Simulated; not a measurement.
# NbAs2 (C2/m): from the first guess to the electronic structure, part 4 of 4

What volume does NbAs2 (C2/m) take, and is it a metal or an insulator at this level? The pressure is brought towards zero step by step, and the electronic structure follows.

DFT r²SCAN, scalar-relativistic, plane waves, PAW (the target; the first runs use scalar-relativistic PBE). Earlier steps stand in the parts before.

**7. The electronic structure**

File input.yaml:

```yaml
crystal:
  lattice:
    - [4.6859797777, -1.7086669535, -0.0087000423]
    - [4.6859797777, 1.7086669535, -0.0087000423]
    - [-3.8451750323, 0.0, 6.8330285705]
  atoms:
    - { symbol: Nb, position: [0.1573016224, 0.1573016224, 0.1965224811] }
    - { symbol: Nb, position: [0.8426983776, 0.8426983776, 0.8034775189] }
    - { symbol: As, position: [0.4052104906, 0.4052104906, 0.104997833] }
    - { symbol: As, position: [0.5947895094, 0.5947895094, 0.895002167] }
    - { symbol: As, position: [0.8593956282, 0.8593956282, 0.4713657475] }
    - { symbol: As, position: [0.1406043718, 0.1406043718, 0.5286342525] }
basis:
  ecutwfc: 500
  ecutrho_ratio: 4
kpoints:
  mp_grid: { grid: [10, 10, 4] }
  band_path:
    path:
      - [[0.0, 0.0, 0.0], [-0.29385697, 0.29385697, 0.0]]
      - [[-0.70614303, -0.29385697, 0.0], [-0.5, -0.5, 0.0], [0.0, 0.0, 0.0], [-0.5, -0.5, 0.5], [-0.73193666, -0.26806334, 0.5]]
      - [[-0.26806334, 0.26806334, 0.5], [0.0, 0.0, 0.5], [0.0, 0.0, 0.0]]
      - [[-0.5, 0.0, 0.5], [0.0, 0.0, 0.0], [-0.5, 0.0, 0.0]]
    npoints: 14
hamiltonian:
  xc: r2scan
scf:
  occupations: { method: gaussian, width: 0.05 }
  n_extra_bands: 22
output:
  forces: true
  stress: true
  eigenvalues: true
  populations: true
  dos: { projected: true, de: 0.02, nscf_kmesh: { grid: [15, 15, 6] } }
  bader: true
  write_density: true
  write_potential: true
  elf: true
  volumetric_format: npy
```

Run with:

```sh
> dft run input.yaml --threads 4 --pin off --max-ram 7168MiB --backend cpu --events-out ev --progress --plain --runs-dir out
```

The log of the run:

```text
Warning: RAYON_NUM_THREADS=4 ignored (pool sized by the plan → 4); use --threads N
scf.n_extra_bands = 22 over 43 filled bands (N_el = 86.0): the run solves 65 bands
Engine: dft, aarch64-unknown-linux-gnu
Pseudopotentials: kind: paw
Pseudopotential: Nb, paw, valence charge 13, recommended cutoff 500 eV (meta_gga), Nb.paw
Pseudopotential: As, paw, valence charge 15, recommended cutoff 500 eV (meta_gga), As.paw
Functional definition: r2SCAN
  parameter k0 = 0.174
  parameter k1 = 0.065
  parameter a1 = 4.9479
  exchange = r2scan_x(k0 = k0, k1 = k1, a1 = a1)
  correlation = r2scan_c
Crystal: 6 atoms, lattice volume = 109.307 Å³
Basis set: ecut = 500 eV, 2759 PW (Γ), exchange–correlation on 160×160×240 points (64 copies of the dense FFT grid, shifted against one another)
Bands: 65, of which v1, the nominal top of the filled ones, is band 43 counted from 1 (42 counted from 0)
Symmetry: 4 space group operations
Space group: C2/m (ITA 12), of the structure as read, at distance tolerance 4.8e-5 Å
k-points: 117 of 400
Non-local potential: Nb, projectors of the file, l = 0: 3, l = 1: 2, l = 2: 2, l = 3: 1
Non-local potential: As, projectors of the file, l = 0: 2, l = 1: 2, l = 2: 3, l = 3: 1
PAW form: soft (Blöchl's): semilocal exchange-correlation on the pseudo side does not see the compensation charge
PAW frozen core: Nb, regenerated for the run's functional (the file was generated under x = pbe(κ = 0.804, μ = 0.2195149727645171), c = pbe(β = 0.06672455060314922))
PAW frozen core: As, regenerated for the run's functional (the file was generated under x = pbe(κ = 0.804, μ = 0.2195149727645171), c = pbe(β = 0.06672455060314922))
PAW one-centre angular grid: Nb, 590 points (default); XC on 160 Gauss nodes
PAW one-centre angular grid: As, 590 points (default); XC on 160 Gauss nodes
Initial density: superposition of atomic densities (neutral atoms: chi_scale 0, normalization atom), corrected by the library's trained network
Initial wavefunctions: pseudopotential atomic-orbital guess
Functional: x = r2scan, c = r2scan; τ floored in thin density (d = 2e-4 eV/Å³)
SCF iter   1: F=—  HF=-28589.195707 eV  |F-HF|=—  |Δ(HF+E_count)|=         —  Δρ=1.23e-2  dr2=3.05e-1  dr2_τ=4.27e-2  ethr=1.77e-3  ⟨swp⟩=5.8  Hψ=30116  notcnv=0  defer=349
preconditioner: auto → Kerker (q_TF=auto, 2.621 Å⁻¹)  [metal: Δε(μ)=0.025 eV  Ē_g=12.137 eV  σ=0.050 eV  W_gap=0.27  n_scr=30 (ndim 8)  ℏωp=19.5 eV  f_vac=0.000  D(μ)=0.50/eV (n_scr^D=0)]
SCF iter   2: F=—  HF=-28589.222239 eV  |F-HF|=—  |Δ(HF+E_count)|=   2.65e-2  Δρ=5.06e-3  dr2=2.24e-2  dr2_τ=6.92e-3  ethr=3.54e-4  ⟨swp⟩=2.9  Hψ=13722  notcnv=0  defer=1810
SCF iter   3: F=—  HF=-28589.228348 eV  |F-HF|=—  |Δ(HF+E_count)|=   6.11e-3  Δρ=2.57e-3  dr2=4.75e-3  dr2_τ=1.78e-4  ethr=2.61e-5  ⟨swp⟩=2.4  Hψ=9003  notcnv=0  defer=1810
SCF iter   4: F=—  HF=-28589.230653 eV  |F-HF|=—  |Δ(HF+E_count)|=   2.31e-3  Δρ=7.29e-4  dr2=5.59e-4  dr2_τ=2.74e-5  ethr=5.53e-6  ⟨swp⟩=2.0  Hψ=7296  notcnv=0  defer=1810
SCF iter   5: F=—  HF=-28589.230848 eV  |F-HF|=—  |Δ(HF+E_count)|=   1.94e-4  Δρ=2.07e-4  dr2=5.58e-5  dr2_τ=1.80e-6  ethr=6.50e-7  ⟨swp⟩=2.0  Hψ=8871  notcnv=0  defer=1810
SCF iter   6: F=—  HF=-28589.230859 eV  |F-HF|=—  |Δ(HF+E_count)|=   1.16e-5  Δρ=5.61e-5  dr2=4.07e-6  dr2_τ=2.04e-7  ethr=6.48e-8  ⟨swp⟩=2.0  Hψ=7551  notcnv=0  defer=1810
SCF iter   7: F=—  HF=-28589.230861 eV  |F-HF|=—  |Δ(HF+E_count)|=   2.06e-6  Δρ=1.69e-5  dr2=7.59e-7  dr2_τ=1.53e-8  ethr=4.74e-9  ⟨swp⟩=2.0  Hψ=10593  notcnv=0  defer=1810
SCF iter   8: F=-28589.230861 eV  HF=-28589.230861 eV  |F-HF|=1.74e-8  |Δ(HF+E_count)|=   3.26e-7  Δρ=8.02e-6  dr2=7.54e-8  dr2_τ=2.55e-9  ethr=1.16e-10  ⟨swp⟩=12.3  Hψ=56898  notcnv=0
SCF 1 converged in 8 iterations: F = -28589.230861 eV  dr2 = 7.54e-8
NSCF: frozen V_eff on 130 k-points
NSCF: frozen V_eff on 368 k-points
SCF converged after 8 iterations
Free energy (F): -28589.230861 eV
Harris-Foulkes:  -28589.230861 eV  (|F-HF|=1.74e-8)
Internal energy: -28589.230403 eV  (E = F + TS)
E sigma→0 (E₀):  -28589.230632 eV
Entropy (-TS):   -0.000458 eV (-0.076 meV/atom)
Fermi energy:    14.361382 eV
--- Per-component energies (eV) ---
  E_band       = -982.161138
  E_kinetic    = 1202.172590
  E_local      = -7434.814890  (includes V_loc(G=0)·N_el)
  E_nonlocal   = -2441.509806
  E_hartree    = 3898.258408
  E_xc         = -638.921092
  E_vxc        = -814.053775  (∫ρ·V_xc dr)
  E_paw        = -13572.138642  (= ΣΔE_a)
  E_vpaw       = 662.600197  (= ΣTr[D̂ρ^β])
  E_aug_tail   = -0.000015  (compensation charges beyond the density's cutoff)
  E_vtau       = 46.933113  (kinetic-family band-sum trace: ∫τ·v_τ [+ j·A + Jᵃ·Aᵃ] dr)
  E_ewald      = -9596.062464
  E_core_change = -6.214492  (= ΣΔE_core)
  E_smearing   = -0.000458  (= −TS)
  E_closure    = 0.000000  (closes the sum)
  Σ components = -28589.230861   (vs F -28589.230861, Δ=0.00e0)
--- Forces (eV/Å), atoms counted from 1 ---
  atom   1  Nb     0.00257976     0.00000000     0.00012529
  atom   2  Nb    -0.00257976    -0.00000000    -0.00012529
  atom   3  As    -0.00474003     0.00000000     0.00515224
  atom   4  As     0.00474003    -0.00000000    -0.00515224
  atom   5  As     0.00561967     0.00000000     0.00135564
  atom   6  As    -0.00561967    -0.00000000    -0.00135564
  max |Σ_I F_I| component: 1.08e-18 eV/Å
--- Stress (GPa, compression-positive) ---
        0.010903      -0.000000      -0.001714
       -0.000000       0.003062      -0.000000
       -0.001715      -0.000000       0.024292
  P = ⅓ Tr σ = 0.0128 GPa (0.128 kbar)
--- Band table (eV; the first three rows and the last of 117) ---
  k-point 0: bands = ["-42.5333", "-42.5033", "-22.0641", "-21.9996", "-21.9947", "-21.9785", "-21.9477", "-21.9135", "-21.8986", "-21.8986", "-21.8916", "-21.8678", "-21.7198", "-21.7065", "-21.7029", "-21.6989", "-21.6894", "-21.6775", "-21.6767", "-21.6759", "-21.6686", "-21.6536", "-18.0569", "-17.9251", "-17.8965", "-17.8257", "-17.7957", "-17.7226", "0.0053", "1.9217", "3.8703", "5.4964", "8.1844", "9.0914", "9.4768", "11.5960", "12.2464", "12.4035", "12.4446", "12.5289", "13.2049", "13.3450", "14.0553", "15.1893", "15.6924", "16.2214", "17.2647", "17.5482", "17.9564", "18.2286", "19.1313", "19.6002", "19.7182", "19.9453", "20.8425", "21.4474", "22.3401", "22.3905", "24.4971", "25.5666", "25.7974", "26.2281", "26.2915", "26.9936", "26.9966"]
  k-point 1: bands = ["-42.5331", "-42.5035", "-22.0641", "-21.9996", "-21.9947", "-21.9786", "-21.9478", "-21.9135", "-21.8987", "-21.8986", "-21.8916", "-21.8678", "-21.7197", "-21.7065", "-21.7029", "-21.6989", "-21.6894", "-21.6775", "-21.6768", "-21.6759", "-21.6686", "-21.6536", "-18.0474", "-17.9304", "-17.8947", "-17.8271", "-17.7943", "-17.7290", "0.1716", "1.5537", "4.0336", "5.5084", "8.3609", "9.3239", "9.5158", "11.5497", "11.7294", "12.1049", "12.6063", "12.6235", "13.3990", "13.4190", "13.6528", "15.2364", "15.9209", "16.0138", "17.2224", "17.2994", "17.9556", "18.2745", "19.1586", "19.5859", "19.9623", "20.0037", "20.9963", "21.5659", "22.3602", "23.3885", "24.4468", "24.9397", "25.1772", "26.1828", "26.3213", "27.0301", "27.8507"]
  k-point 2: bands = ["-42.5329", "-42.5037", "-22.0641", "-21.9996", "-21.9947", "-21.9787", "-21.9478", "-21.9135", "-21.8987", "-21.8986", "-21.8916", "-21.8678", "-21.7197", "-21.7065", "-21.7029", "-21.6988", "-21.6894", "-21.6775", "-21.6768", "-21.6759", "-21.6686", "-21.6537", "-18.0367", "-17.9365", "-17.8929", "-17.8285", "-17.7929", "-17.7356", "0.4524", "1.1096", "4.1540", "5.5162", "8.7093", "9.1635", "10.0181", "10.7344", "12.0975", "12.1745", "12.3175", "12.4771", "12.9874", "13.7746", "14.0861", "14.3138", "16.3959", "16.6692", "16.7023", "17.1965", "17.6183", "18.2232", "19.2464", "19.3383", "20.1073", "20.3121", "21.2999", "21.8110", "23.1819", "23.3338", "24.8017", "24.8191", "24.8466", "25.7166", "25.8003", "26.6070", "28.4575"]
  k-point 116: bands = ["-42.5328", "-42.5034", "-22.0730", "-22.0371", "-21.9673", "-21.9562", "-21.9364", "-21.9294", "-21.9032", "-21.8946", "-21.8804", "-21.8760", "-21.7162", "-21.7089", "-21.7027", "-21.7000", "-21.6874", "-21.6812", "-21.6781", "-21.6774", "-21.6634", "-21.6526", "-18.0547", "-17.9507", "-17.8904", "-17.8298", "-17.7961", "-17.7242", "1.7281", "1.7303", "2.9344", "3.2011", "8.5229", "8.7199", "11.8551", "12.2889", "12.3049", "12.4424", "12.6274", "13.3515", "13.5228", "13.6560", "14.3617", "14.9082", "15.6204", "15.8815", "16.3594", "17.4401", "17.4924", "17.5306", "18.2668", "18.9287", "19.2974", "19.3197", "20.9018", "21.1800", "23.0754", "23.6125", "25.1028", "25.4340", "25.7189", "26.1553", "26.2880", "26.9186", "28.2189"]
--- Löwdin populations: 6 sites ---
  site symbol       q [e]
     0     Nb     12.7473
     1     Nb     12.7473
     2     As     15.1133
     3     As     15.1133
     4     As     15.0003
     5     As     15.0003
  spilling = 0.003237 (of n_electrons = 86.000000)
--- Bader charges: 6 sites ---
  site symbol  charge [e]  shift [e]
     0     Nb      1.2955     0.0008
     1     Nb      1.2955     0.0008
     2     As     -0.8150     0.0004
     3     As     -0.8149     0.0004
     4     As     -0.4806     0.0004
     5     As     -0.4805     0.0004
  estimated error of the sums over rays = 7.2e-4 e
```

Wall time 1.7 min (4 threads of Arm Neoverse V1, shared host); peak memory 2.2 GiB.

This gives: volume 18.218 Å³/atom, pressure 0.01 GPa, metallic.

Band energies at the corners of the path (eV from the Fermi level), the three nearest on each side:

| point | filled | empty |
| --- | --- | --- |
| Γ | -1.16 -1.02 -0.31 | 0.83 1.33 1.86 |
| C | -1.70 -1.58 -1.20 | 0.95 1.14 1.77 |
| C2 | -1.70 -1.58 -1.20 | 0.95 1.14 1.77 |
| Y2 | -0.94 -0.29 -0.11 | 0.46 0.79 2.04 |
| M2 | -0.84 -0.70 0.00 | 0.55 1.26 1.52 |
| D | -2.26 -1.67 -0.93 | 1.19 1.54 1.74 |
| D2 | -2.26 -1.67 -0.93 | 1.19 1.54 1.74 |
| A | -0.59 -0.28 -0.05 | 2.04 2.31 2.34 |
| L2 | -1.80 -1.60 -0.77 | 0.64 1.38 2.15 |
| V2 | -2.00 -1.53 -1.04 | 1.60 2.18 2.34 |

Bands that cross the Fermi level on the path (counted from 0), with the number of crossings: 43: 4.

The density of states, summed over windows 1 eV wide (Fermi level at zero):

| from | to | total | As 4p | Nb 4d |
| --- | --- | --- | --- | --- |
| -7 | -6 | 0.11 | 0.08 | 0.02 |
| -6 | -5 | 2.94 | 2.05 | 0.60 |
| -5 | -4 | 2.63 | 1.80 | 0.55 |
| -4 | -3 | 3.25 | 2.00 | 0.91 |
| -3 | -2 | 5.10 | 2.86 | 1.91 |
| -2 | -1 | 5.56 | 2.78 | 2.52 |
| -1 | 0 | 2.41 | 1.11 | 1.20 |
| 0 | 1 | 1.40 | 0.31 | 0.99 |
| 1 | 2 | 3.44 | 0.97 | 2.06 |
| 2 | 3 | 3.99 | 1.01 | 2.37 |
| 3 | 4 | 4.60 | 1.61 | 2.46 |
| 4 | 5 | 3.70 | 1.89 | 1.42 |
| 5 | 6 | 3.98 | 2.20 | 1.23 |

The projection uses the shells of the potentials' files: it has no valence p orbitals on Nb, so such weight is missing from the shares.

Axes a, b and c in the maps are those of this run's conventional cell (a, b, c = 9.372, 3.417, 7.841 Å).

Density in a lattice plane of the grid's cell (edges 9.37 and 7.84 Å, at 0.000 of the third edge), which holds Nb and As.

Values in e/Å³, 10 rows by 12 columns:
```
 0.27  0.16  0.08  0.13  0.26  0.21  0.61 29.89  2.21  0.30  1.51  2.17
 0.14  0.07  0.06  0.12  0.17  0.24  0.83  1.67  0.39  1.20  4.23  2.32
 0.11  0.08  0.24  0.36  0.16  0.13  0.16  0.14  0.16  1.28  1.78  0.29
 0.30  0.51  6.55  0.62  0.10  0.06  0.05  0.08  0.17  0.22  0.48  0.74
 0.56  7.42 10.75  0.30  0.12  0.09  0.05  0.09  0.12  0.30 10.75  7.42
 0.30  0.74  0.48  0.22  0.17  0.08  0.05  0.06  0.10  0.62  6.55  0.51
 0.11  0.29  1.78  1.28  0.16  0.14  0.16  0.13  0.16  0.36  0.24  0.08
 0.14  2.32  4.23  1.20  0.39  1.67  0.83  0.24  0.17  0.12  0.06  0.07
 0.27  2.17  1.51  0.30  2.21 29.89  0.61  0.21  0.26  0.13  0.08  0.16
 0.24  0.24  0.14  0.23  1.11  0.68  0.23  0.68  1.11  0.23  0.14  0.24
```
Columns run along the first of these edges and rows up along the second, over one cell in 12 and 10 even steps from the bottom left corner. Atoms in the plane (fractional): Nb at (0.16, 0.20), Nb at (0.84, 0.80), As at (0.41, 0.11), As at (0.59, 0.90), As at (0.86, 0.47), As at (0.14, 0.53).

ELF in the same plane.

Ten even steps from '0' (0.03) to '9' (0.81):
```
244200378852562158611442
132000366436732289359994
110000233368756894592591
100014553368778841897930
201478873123343211565345
545777751000000222116998
776224520000001332378767
973126411110001111462137
776787323310000002542267
589961122200000015777754
254356511234332137887410
103979814887786335541000
119529549865786333200001
149995398223763466300023
224411685126525887300244
322111467774247776411122
```
Columns run along the first of these edges and rows up along the second, over one cell in 24 and 16 even steps from the bottom left corner. Atoms in the plane (fractional): Nb at (0.16, 0.20), Nb at (0.84, 0.80), As at (0.41, 0.11), As at (0.59, 0.90), As at (0.86, 0.47), As at (0.14, 0.53).

Both are smooth fields of the valence electrons: close to the nuclei they are not physical.

Outside the cores ELF peaks at 0.82 on the As–Nb line, 1.1 Å from As; 0.76 on the As–As line, 1.2 Å from As; 0.73 beside As, off the lines to its neighbours, 1.2 Å from As.

**8. What came out**

The summary covers parts 1 to 4.

| quantity | value |
| --- | --- |
| space group | C2/m (No. 12) |
| conventional cell | a = 9.372 Å, b = 3.417 Å, c = 7.841 Å, α = 90.00°, β = 119.47°, γ = 90.00° |
| volume | 18.218 Å³/atom |
| pressure | 0.01 GPa |
| gap | none (metal) |
| states at the Fermi level | 0.079 at the level itself, in a deep dip (mean within 0.5 eV about 0.89), per eV per cell |
| Bader charges | Nb +1.30; As -0.81, -0.48 e |
| highest ELF outside the cores | 0.82, about 1.1 Å from As |

What this shows: The volume stayed near 18.22 Å³/atom, where the pressure is zero within 0.01 GPa. r²SCAN puts the volume about 1 % below the PBE estimate, which also had a coarser mesh. Bands cross the Fermi level, so it is a metal at this level; the largest share of the states at the Fermi level is Nb 4d (62 % of the projected weight, then As 4p with 35 %). The density of states has a deep dip at the Fermi level, the mark of a semimetal or of a narrowly closed gap. The Bader partition leaves Nb most positive, at +1.30 e. Against the measured lattice constant c of NbAs2, 7.8212 Å (powder; “Large Magnetoresistance in Compensated Semimetals TaAs2 and NbAs2”, 2016, arxiv:1601.06482), the calculated 7.841 Å is off by +0.2 %. 2 values of this kind are on record (7.7967 to 7.8212 Å); this one was drawn at random, those with a stated uncertainty first.
